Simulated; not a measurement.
**ZnSe: a Se vacancy**

Aim: put a Se vacancy into a supercell of ZnSe, relax it, and see where its spin, its levels and any extra charge sit.

Program: an electronic-structure code. Level of theory: DFT PBE, scalar-relativistic, plane waves, PAW. These are calculated values, not measurements.

### Step 1. The system as given

It takes space group F-43m (No. 216, cubic). Conventional cell: a = 5.668 Å, b = 5.668 Å, c = 5.668 Å, α = 90.00°, β = 90.00°, γ = 90.00°. Zn (site symmetry -43m) is surrounded by 4 Se at 2.45 Å. Se (site symmetry -43m) is surrounded by 4 Zn at 2.45 Å.

Structure file:

```
Zn Se
1.0
     0.00000    8.50140    8.50140
     8.50140    0.00000    8.50140
     8.50140    8.50140    0.00000
Zn Se
27 27
Cartesian
  0.0000 0.0000 0.0000
  2.8338 2.8338 0.0000
  5.6676 5.6676 0.0000
  2.8338 0.0000 2.8338
  5.6676 2.8338 2.8338
  8.5014 5.6676 2.8338
  5.6676 0.0000 5.6676
  8.5014 2.8338 5.6676
  11.3352 5.6676 5.6676
  0.0000 2.8338 2.8338
  2.8338 5.6676 2.8338
  5.6676 8.5014 2.8338
  2.8338 2.8338 5.6676
  5.6676 5.6676 5.6676
  8.5014 8.5014 5.6676
  5.6676 2.8338 8.5014
  8.5014 5.6676 8.5014
  11.3352 8.5014 8.5014
  0.0000 5.6676 5.6676
  2.8338 8.5014 5.6676
  5.6676 11.3352 5.6676
  2.8338 5.6676 8.5014
  5.6676 8.5014 8.5014
  8.5014 11.3352 8.5014
  5.6676 5.6676 11.3352
  8.5014 8.5014 11.3352
  11.3352 11.3352 11.3352
  1.4169 1.4169 1.4169
  4.2507 4.2507 1.4169
  7.0845 7.0845 1.4169
  4.2507 1.4169 4.2507
  7.0845 4.2507 4.2507
  9.9183 7.0845 4.2507
  7.0845 1.4169 7.0845
  9.9183 4.2507 7.0845
  12.7521 7.0845 7.0845
  1.4169 4.2507 4.2507
  4.2507 7.0845 4.2507
  7.0845 9.9183 4.2507
  4.2507 4.2507 7.0845
  7.0845 7.0845 7.0845
  9.9183 9.9183 7.0845
  7.0845 4.2507 9.9183
  9.9183 7.0845 9.9183
  12.7521 9.9183 9.9183
  1.4169 7.0845 7.0845
  4.2507 9.9183 7.0845
  7.0845 12.7521 7.0845
  4.2507 7.0845 9.9183
  7.0845 9.9183 9.9183
  9.9183 12.7521 9.9183
  7.0845 7.0845 12.7521
  9.9183 9.9183 12.7521
  12.7521 12.7521 12.7521
```

The runs take a perfect supercell of 54 atoms; the defect goes to fractional position (0.083, 0.083, 0.083).

### Step 2. The perfect supercell

input.yaml

```yaml
crystal:
  lattice:
    - [0.0, 8.5014, 8.5014]
    - [8.5014, 0.0, 8.5014]
    - [8.5014, 8.5014, 0.0]
  atoms:
    - { symbol: Zn, position: [0.0, 0.0, 0.0] }
    - { symbol: Zn, position: [0.0, 0.0, 0.333333] }
    - { symbol: Zn, position: [0.0, 0.0, 0.666667] }
    - { symbol: Zn, position: [0.0, 0.333333, 0.0] }
    - { symbol: Zn, position: [0.0, 0.333333, 0.333333] }
    - { symbol: Zn, position: [0.0, 0.333333, 0.666667] }
    - { symbol: Zn, position: [0.0, 0.666667, 0.0] }
    - { symbol: Zn, position: [0.0, 0.666667, 0.333333] }
    - { symbol: Zn, position: [0.0, 0.666667, 0.666667] }
    - { symbol: Zn, position: [0.333333, 0.0, 0.0] }
    - { symbol: Zn, position: [0.333333, 0.0, 0.333333] }
    - { symbol: Zn, position: [0.333333, 0.0, 0.666667] }
    - { symbol: Zn, position: [0.333333, 0.333333, 0.0] }
    - { symbol: Zn, position: [0.333333, 0.333333, 0.333333] }
    - { symbol: Zn, position: [0.333333, 0.333333, 0.666667] }
    - { symbol: Zn, position: [0.333333, 0.666667, 0.0] }
    - { symbol: Zn, position: [0.333333, 0.666667, 0.333333] }
    - { symbol: Zn, position: [0.333333, 0.666667, 0.666667] }
    - { symbol: Zn, position: [0.666667, 0.0, 0.0] }
    - { symbol: Zn, position: [0.666667, 0.0, 0.333333] }
    - { symbol: Zn, position: [0.666667, 0.0, 0.666667] }
    - { symbol: Zn, position: [0.666667, 0.333333, 0.0] }
    - { symbol: Zn, position: [0.666667, 0.333333, 0.333333] }
    - { symbol: Zn, position: [0.666667, 0.333333, 0.666667] }
    - { symbol: Zn, position: [0.666667, 0.666667, 0.0] }
    - { symbol: Zn, position: [0.666667, 0.666667, 0.333333] }
    - { symbol: Zn, position: [0.666667, 0.666667, 0.666667] }
    - { symbol: Se, position: [0.083333, 0.083333, 0.083333] }
    - { symbol: Se, position: [0.083333, 0.083333, 0.416667] }
    - { symbol: Se, position: [0.083333, 0.083333, 0.75] }
    - { symbol: Se, position: [0.083333, 0.416667, 0.083333] }
    - { symbol: Se, position: [0.083333, 0.416667, 0.416667] }
    - { symbol: Se, position: [0.083333, 0.416667, 0.75] }
    - { symbol: Se, position: [0.083333, 0.75, 0.083333] }
    - { symbol: Se, position: [0.083333, 0.75, 0.416667] }
    - { symbol: Se, position: [0.083333, 0.75, 0.75] }
    - { symbol: Se, position: [0.416667, 0.083333, 0.083333] }
    - { symbol: Se, position: [0.416667, 0.083333, 0.416667] }
    - { symbol: Se, position: [0.416667, 0.083333, 0.75] }
    - { symbol: Se, position: [0.416667, 0.416667, 0.083333] }
    - { symbol: Se, position: [0.416667, 0.416667, 0.416667] }
    - { symbol: Se, position: [0.416667, 0.416667, 0.75] }
    - { symbol: Se, position: [0.416667, 0.75, 0.083333] }
    - { symbol: Se, position: [0.416667, 0.75, 0.416667] }
    - { symbol: Se, position: [0.416667, 0.75, 0.75] }
    - { symbol: Se, position: [0.75, 0.083333, 0.083333] }
    - { symbol: Se, position: [0.75, 0.083333, 0.416667] }
    - { symbol: Se, position: [0.75, 0.083333, 0.75] }
    - { symbol: Se, position: [0.75, 0.416667, 0.083333] }
    - { symbol: Se, position: [0.75, 0.416667, 0.416667] }
    - { symbol: Se, position: [0.75, 0.416667, 0.75] }
    - { symbol: Se, position: [0.75, 0.75, 0.083333] }
    - { symbol: Se, position: [0.75, 0.75, 0.416667] }
    - { symbol: Se, position: [0.75, 0.75, 0.75] }
basis:
  ecutwfc: 420
  fft_grid_basis: typed
kpoints:
  mp_grid: { grid: [1, 1, 1] }
hamiltonian:
  xc: pbe
  pseudopotentials: { kind: paw }
scf:
  occupations: { method: gaussian, width: 0.05 }
output:
  forces: true
  stress: false
  eigenvalues: true
  bader: false
  write_density: true
  volumetric_format: npy
```

Started as:

```sh
$ dft run input.yaml --threads 8 --pin off --max-ram 16384MiB --backend cpu --events-out ev --progress --plain --runs-dir out
```

The program printed (excerpt; [...] marks lines left out):

```text
Warning: the atoms were moved onto the symmetric positions of the space group found under crystal.symmetry.tolerance 1.0e-5 (fractional; no operation is sought that the atoms, as they stand in a round, miss by more than twice it, and no atom is moved by as much as it), and the run uses [...]
Warning: RAYON_NUM_THREADS=8 ignored (pool sized by the plan → 8); use --threads N
[...]
Pseudopotentials: kind: paw
Pseudopotential: Zn, paw, valence charge 12, recommended cutoff 420 eV (normal), Zn.paw
Pseudopotential: Se, paw, valence charge 16, recommended cutoff 420 eV (normal), Se.paw
Functional definition: PBE
[...]
Crystal: 54 atoms, lattice volume = 1228.857 Å³
Basis set: ecut = 420 eV, 23973 PW (Γ), exchange–correlation on 162×162×162 points (8 copies of the dense FFT grid, shifted against one another)
[...]
k-points: 1
[...]
SCF iter   1: F=—  HF=-237309.712826 eV  |F-HF|=—  |Δ(HF+E_count)|=         —  Δρ=3.43e-3  dr2=2.36e-1  ethr=1.77e-3  ⟨swp⟩=6.0  Hψ=1769  notcnv=0  defer=2
[...]
SCF iter   9: F=-237309.651866 eV  HF=-237309.651866 eV  |F-HF|=8.12e-9  |Δ(HF+E_count)|=   1.10e-6  Δρ=1.41e-6  dr2=1.67e-8  ethr=1.32e-11  ⟨swp⟩=13.0  Hψ=2188  notcnv=0
[...]
SCF converged after 9 iterations
Free energy (F): -237309.651866 eV
[...]
E sigma→0 (E₀):  -237309.651866 eV
Fermi energy:    7.499284 eV
[...]
--- Forces (eV/Å), atoms counted from 1 ---
  atom   1  Zn    -0.00000000    -0.00000000     0.00000000
  atom   2  Zn    -0.00000000     0.00000000     0.00000000
  atom   3  Zn    -0.00000000    -0.00000000     0.00000000
  atom   4  Zn    -0.00000000    -0.00000000     0.00000000
  atom   5  Zn    -0.00000000    -0.00000000     0.00000000
  atom   6  Zn    -0.00000000    -0.00000000     0.00000000
  atom   7  Zn    -0.00000000    -0.00000000     0.00000000
  atom   8  Zn    -0.00000000     0.00000000     0.00000000
[...]
--- Band table (eV) ---
[...]
```

It took 15 s on 8 threads of Arm Neoverse N1, shared host; peak memory 1.8 GiB.

### Step 3. Relaxing the defect cell

Atoms within 3.2 Å of the site are nudged at random by about 0.03 Å and given small starting moments, so that symmetry and spin can break.

input.yaml: that of step 2 with these lines changed.

```diff
@@ -6,6 +6,6 @@
   atoms:
-    - { symbol: Zn, position: [0.0, 0.0, 0.0] }
-    - { symbol: Zn, position: [0.0, 0.0, 0.333333] }
+    - { symbol: Zn, position: [-0.0021000961, 0.0007015363, 0.0032363604], spin: 0.5 }
+    - { symbol: Zn, position: [-0.0016712114, -0.000172333, 0.3354118728], spin: 0.5 }
     - { symbol: Zn, position: [0.0, 0.0, 0.666667] }
-    - { symbol: Zn, position: [0.0, 0.333333, 0.0] }
+    - { symbol: Zn, position: [0.0024876237, 0.331646423, -0.0008933453], spin: 0.5 }
     - { symbol: Zn, position: [0.0, 0.333333, 0.333333] }
@@ -15,3 +15,3 @@
     - { symbol: Zn, position: [0.0, 0.666667, 0.666667] }
-    - { symbol: Zn, position: [0.333333, 0.0, 0.0] }
+    - { symbol: Zn, position: [0.3353394187, -0.0002659306, -0.0008157207], spin: 0.5 }
     - { symbol: Zn, position: [0.333333, 0.0, 0.333333] }
@@ -33,3 +33,2 @@
     - { symbol: Zn, position: [0.666667, 0.666667, 0.666667] }
-    - { symbol: Se, position: [0.083333, 0.083333, 0.083333] }
     - { symbol: Se, position: [0.083333, 0.083333, 0.416667] }
@@ -60,2 +59,4 @@
     - { symbol: Se, position: [0.75, 0.75, 0.75] }
+magnetization:
+  spin_polarized: true
 basis:
@@ -73,5 +74,10 @@
   stress: false
-  eigenvalues: true
+  eigenvalues: false
   bader: false
-  write_density: true
+  write_density: false
   volumetric_format: npy
+  populations: true
+relax:
+  adjacent_minimum: "off"
+  max_steps: 30
+  f_tol: 0.05
```

Started as:

```sh
$ dft run input.yaml --threads 8 --pin off --max-ram 16384MiB --backend cpu --events-out ev --progress --plain --runs-dir out
```

The program printed:

```text
settings of this run that can trade accuracy for cost: output.eigenvalues: false. Do not mix this run's numbers with those of runs without the same settings; the input reference describes each key
Warning: RAYON_NUM_THREADS=8 ignored (pool sized by the plan → 8); use --threads N
Engine: dft, aarch64-unknown-linux-gnu
Pseudopotentials: kind: paw
Pseudopotential: Zn, paw, valence charge 12, recommended cutoff 420 eV (normal), Zn.paw
Pseudopotential: Se, paw, valence charge 16, recommended cutoff 420 eV (normal), Se.paw
Functional definition: PBE
  parameter kappa = 0.804
  parameter beta = 0.06672455060314922
  exchange = pbe_x(kappa = kappa, mu = beta*pi^2/3)
  correlation = pbe_c(beta = beta)
Crystal: 53 atoms, lattice volume = 1228.857 Å³
Basis set: ecut = 420 eV, 23973 PW (Γ), exchange–correlation on 162×162×162 points (8 copies of the dense FFT grid, shifted against one another)
Bands: 446, of which v1, the nominal top of the filled ones, is band 370 counted from 1 (369 counted from 0)
Symmetry: 1 space group operations
Space group: P1 (ITA 1), of the structure as read, at distance tolerance 1.1e-4 Å
Magnetic group: BNS 1.1 (UNI 1), of the structure as read, at distance tolerance 1.1e-4 Å
k-points: 1
Non-local potential: Zn, projectors of the file, l = 0: 2, l = 1: 2, l = 2: 3, l = 3: 1
Non-local potential: Se, projectors of the file, l = 0: 2, l = 1: 2, l = 2: 3, l = 3: 1
PAW form: soft (Blöchl's): semilocal exchange-correlation on the pseudo side does not see the compensation charge
PAW one-centre angular grid: Zn, 590 points (default); XC on 64 Gauss nodes
PAW one-centre angular grid: Se, 590 points (default); XC on 64 Gauss nodes
Initial density: superposition of atomic densities (chi_scale 0.1, normalization cell, long waves kept (reshape's long-wave potential 0.19 eV rms))
Starting moments: Σ|m| = 2 μB on 4 of 53 sites
Initial wavefunctions: pseudopotential atomic-orbital guess
Functional: x = pbe(κ = 0.804, μ = 0.2195149727645171), c = pbe(β = 0.06672455060314922)
SCF iter   1: F=—  HF=-231846.802532 eV  |F-HF|=—  |Δ(HF+E_count)|=         —  Δρ=3.47e-2 (↑2.68e-2 ↓3.47e-2)  dr2=2.49e1  dr2_m=1.89e0  M=0.000 μB ∫|m|=0.177 μB  β_m=0.30  ethr=3.10e-3  ⟨swp⟩=11.5  Hψ=3902  notcnv=0  defer=2
preconditioner: auto → Resta (q_TF=auto, 2.507 Å⁻¹)  ε∞=4.8  [insulator: Δε(μ)=1.579 eV  Ē_g=11.876 eV  σ=0.050 eV  W_gap=1.00  n_scr=330 (ndim 8)  ℏωp=23.2 eV  f_vac=0.067  D(μ)=0.00/eV (n_scr^D=0)  ε∞_Penn≈4.8]
spin=Collinear: Resta preconditioning applied to the charge; magnetization (m = ρ↑ − ρ↓) channel mixes plain (no charge-response kernel on spin).
SCF iter   2: F=—  HF=-231841.191143 eV  |F-HF|=—  |Δ(HF+E_count)|=    5.61e0  Δρ=1.99e-2 (↑1.56e-2 ↓1.99e-2)  dr2=8.14e0  dr2_m=9.41e-1  M=0.000 μB ∫|m|=0.127 μB  β_m=0.30  ethr=3.10e-3  ⟨swp⟩=2.0  Hψ=1470  notcnv=0  defer=136
SCF iter   3: F=—  HF=-231838.787766 eV  |F-HF|=—  |Δ(HF+E_count)|=    2.40e0  Δρ=8.51e-3 (↑8.26e-3 ↓8.51e-3)  dr2=1.12e0  dr2_m=4.73e-1  M=0.000 μB ∫|m|=0.096 μB  β_m=0.30  ethr=1.10e-3  ⟨swp⟩=2.0  Hψ=1323  notcnv=0  defer=136
SCF iter   4: F=—  HF=-231838.594810 eV  |F-HF|=—  |Δ(HF+E_count)|=   1.93e-1  Δρ=5.10e-3 (↑5.10e-3 ↓4.51e-3)  dr2=1.21e-1  dr2_m=2.37e-1  M=0.000 μB ∫|m|=0.067 μB  β_m=0.30  ethr=1.52e-4  ⟨swp⟩=3.0  Hψ=1241  notcnv=0  defer=136
SCF iter   5: F=—  HF=-231838.581318 eV  |F-HF|=—  |Δ(HF+E_count)|=   1.35e-2  Δρ=4.09e-3 (↑4.09e-3 ↓3.15e-3)  dr2=9.08e-2  dr2_m=1.20e-1  M=0.000 μB ∫|m|=0.049 μB  β_m=0.30  ethr=1.64e-5  ⟨swp⟩=2.0  Hψ=1296  notcnv=0  defer=136
SCF iter   6: F=—  HF=-231838.576386 eV  |F-HF|=—  |Δ(HF+E_count)|=   4.93e-3  Δρ=2.50e-3 (↑2.50e-3 ↓2.27e-3)  dr2=1.25e-2  dr2_m=6.05e-2  M=0.000 μB ∫|m|=0.036 μB  β_m=0.30  ethr=1.23e-5  ⟨swp⟩=2.0  Hψ=1220  notcnv=0  defer=136
SCF iter   7: F=—  HF=-231838.590067 eV  |F-HF|=—  |Δ(HF+E_count)|=   1.37e-2  Δρ=1.81e-3 (↑1.56e-3 ↓1.81e-3)  dr2=3.16e-3  dr2_m=3.06e-2  M=0.000 μB ∫|m|=0.027 μB  β_m=0.30  ethr=1.68e-6  ⟨swp⟩=2.0  Hψ=1496  notcnv=0  defer=136
Mixer restart at iter 7: flushing history
[... 120 lines left out ...]
    - { symbol: Zn, position: [0.6668179310466419, 0.666755234345756, 0.33302706269990745] }
    - { symbol: Zn, position: [0.6668111805731223, 0.6667433809582166, 0.6667822663112762] }
    - { symbol: Se, position: [0.08245180752417404, 0.08245077759936038, 0.41223184087818415] }
    - { symbol: Se, position: [0.08234690851732028, 0.08236817522110172, 0.7567696542040111] }
    - { symbol: Se, position: [0.08237830062548604, 0.41170019031190574, 0.08237739957910714] }
    - { symbol: Se, position: [0.08308777953759314, 0.4166601815161516, 0.41665938696382676] }
    - { symbol: Se, position: [0.082473759929409, 0.41159659510608737, 0.7565959167969594] }
    - { symbol: Se, position: [0.08230294135537547, 0.7569056738789994, 0.0824337057478291] }
    - { symbol: Se, position: [0.08244031974058258, 0.7559000682535275, 0.4123181460821865] }
    - { symbol: Se, position: [0.08342541780729096, 0.7498123067655806, 0.7500808924192692] }
    - { symbol: Se, position: [0.4123155667595949, 0.08270980820005222, 0.0825188603006963] }
    - { symbol: Se, position: [0.41649331695611047, 0.08326457773913645, 0.4167127584458221] }
    - { symbol: Se, position: [0.41222827940515094, 0.08272901453487555, 0.75567950250706] }
    - { symbol: Se, position: [0.4165910143074493, 0.41697776529973224, 0.08310335099157523] }
    - { symbol: Se, position: [0.4166143930685202, 0.4168946664656653, 0.416563909858582] }
    - { symbol: Se, position: [0.41644946048255693, 0.41651439332673, 0.7501695941611909] }
    - { symbol: Se, position: [0.41217560797683533, 0.7561980065796963, 0.0825082123176516] }
    - { symbol: Se, position: [0.416515910942517, 0.7501354413956709, 0.416553528565361] }
    - { symbol: Se, position: [0.41653702465170195, 0.7501913629413233, 0.7501347712401258] }
    - { symbol: Se, position: [0.7564839245155952, 0.08271565592824859, 0.08255257426686063] }
    - { symbol: Se, position: [0.7556235233124368, 0.08274805733603763, 0.412261754576165] }
    - { symbol: Se, position: [0.7500121998432607, 0.08344821930259877, 0.7499865116575748] }
    - { symbol: Se, position: [0.7566441207004269, 0.41192472358469595, 0.08240232813222237] }
    - { symbol: Se, position: [0.7501118786530612, 0.4164762535520555, 0.4165648758647671] }
    - { symbol: Se, position: [0.750170149223735, 0.4164961803645889, 0.7501904418529981] }
    - { symbol: Se, position: [0.7500352805552654, 0.7500117245852259, 0.08348896022262553] }
    - { symbol: Se, position: [0.7501516883778363, 0.7502057262110922, 0.41649095478646825] }
    - { symbol: Se, position: [0.7499690359957498, 0.7499176751101333, 0.750030794771833] }
--- Löwdin populations: 53 sites ---
  site symbol       q [e]    m [muB]
     0     Zn     10.9934    -0.0000
     1     Zn     10.9790    -0.0000
     2     Zn     10.7609     0.0000
     3     Zn     10.9934    -0.0000
     4     Zn     10.7421    -0.0000
     5     Zn     10.7422    -0.0000
     6     Zn     10.7615     0.0000
     7     Zn     10.7420    -0.0000
     8     Zn     10.7608     0.0000
     9     Zn     10.9784    -0.0000
    10     Zn     10.7418    -0.0000
    11     Zn     10.7419    -0.0000
    12     Zn     10.7420    -0.0000
    13     Zn     10.7412     0.0000
    14     Zn     10.7419    -0.0000
    15     Zn     10.7421    -0.0000
    16     Zn     10.7418    -0.0000
    17     Zn     10.7389     0.0000
    18     Zn     10.7608     0.0000
    19     Zn     10.7419    -0.0000
    20     Zn     10.7602     0.0000
    21     Zn     10.7422    -0.0000
    22     Zn     10.7419    -0.0000
    23     Zn     10.7388     0.0000
    24     Zn     10.7608     0.0000
    25     Zn     10.7389     0.0000
    26     Zn     10.7388     0.0000
    27     Se     17.0566    -0.0000
    28     Se     17.0568     0.0000
    29     Se     17.0563    -0.0000
    30     Se     17.0690     0.0000
    31     Se     17.0571    -0.0000
    32     Se     17.0563    -0.0000
    33     Se     17.0566    -0.0000
    34     Se     17.0717     0.0000
    35     Se     17.0567    -0.0000
    36     Se     17.0693     0.0000
    37     Se     17.0573    -0.0000
    38     Se     17.0690     0.0000
    39     Se     17.0693     0.0000
    40     Se     17.0746     0.0000
    41     Se     17.0566    -0.0000
    42     Se     17.0746     0.0000
    43     Se     17.0747     0.0000
    44     Se     17.0572    -0.0000
    45     Se     17.0574    -0.0000
    46     Se     17.0718     0.0000
    47     Se     17.0569     0.0000
    48     Se     17.0747    -0.0000
    49     Se     17.0748     0.0000
    50     Se     17.0717     0.0000
    51     Se     17.0746     0.0000
    52     Se     17.0718     0.0000
  spilling = 0.007023 (of n_electrons = 740.000000)
settings of this run that can trade accuracy for cost: output.eigenvalues: false. Do not mix this run's numbers with those of runs without the same settings; the input reference describes each key
```

Wall time 85 s (8 threads of Arm Neoverse N1, shared host); peak memory 3.1 GiB.

```csv
step,energy from step 1 (eV),largest force component (eV/Å)
1,0.000,0.333
2,-0.217,0.168
3,-0.260,0.039
```

(Continued in part 2 of 3.)
